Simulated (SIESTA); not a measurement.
MoPd under changes of volume

One of the cells (15.492 Å³/atom); the others are scaled copies at fixed shape and fractional positions:

```
Pd Mo
1.0
     1.38767    0.80117    4.64477
    -1.38767    0.80117    4.64477
     0.00000   -1.60234    4.64477
Pd Mo
1 1
Cartesian
  0.0000 0.0000 6.9672
  0.0000 0.0000 0.0000
```

The cell comes from a database or a generator and needn't be the stable form of this composition.

| Item | Value |
| --- | --- |
| Program | SIESTA 5.4.2 |
| Functional | LDA |
| Potentials or basis | PseudoDojo 0.4 standard (LDA files) |
| Basis | DZP (energy shift 0.003 Ry; two zetas on semicore shells) |
| Grid cutoff | 800 Ry |
| Energy shift | 0.003 Ry |
| k mesh | 11 × 11 × 11 |
| Occupations | fermi-dirac, width 0.05 eV |
| Spin | no spin polarisation |

```csv
volume (Å³/atom),energy over the lowest point (meV/atom),pressure (GPa)
14.562,0.00,1.3
14.872,2.99,-4.1
15.182,15.95,-9.0
15.492,37.76,-13.3
15.801,?,?
16.111,103.42,-20.2
16.421,145.57,-23.1
```

What does the run at 15.801 Å³/atom give?

Energy over the lowest point 67.24 meV/atom; pressure -17.0 GPa.

Worked out: A Birch-Murnaghan fit of order 3 (a polynomial in V^(-2/3)) to the other rows has its minimum at 14.63 Å³/atom with B0 = V·E''(V) = 270 GPa and B' = 5.2 at fixed shape and positions, which overstates the stiffness. It gives 67.16 meV/atom at 15.801 Å³/atom, against the run's 67.24, and -dE/dV = -17.1 GPa, against -17.0.

Energies are extrapolated to zero smearing.

Caveats: the basis of atomic orbitals isn't converged, which shifts pressures, moduli and gaps.

Run times: 7 timed runs behind this (LDA single point; inputs of 2 atoms) took 2.9 to 3.7 min of wall time each (median 3.2 min), on one thread of AMD EPYC 9R45 (Zen 5). Launch command of the longest: `siesta < MoPd.fdf > MoPd.out 2>&1`. The hosts were shared, so the times are rough.
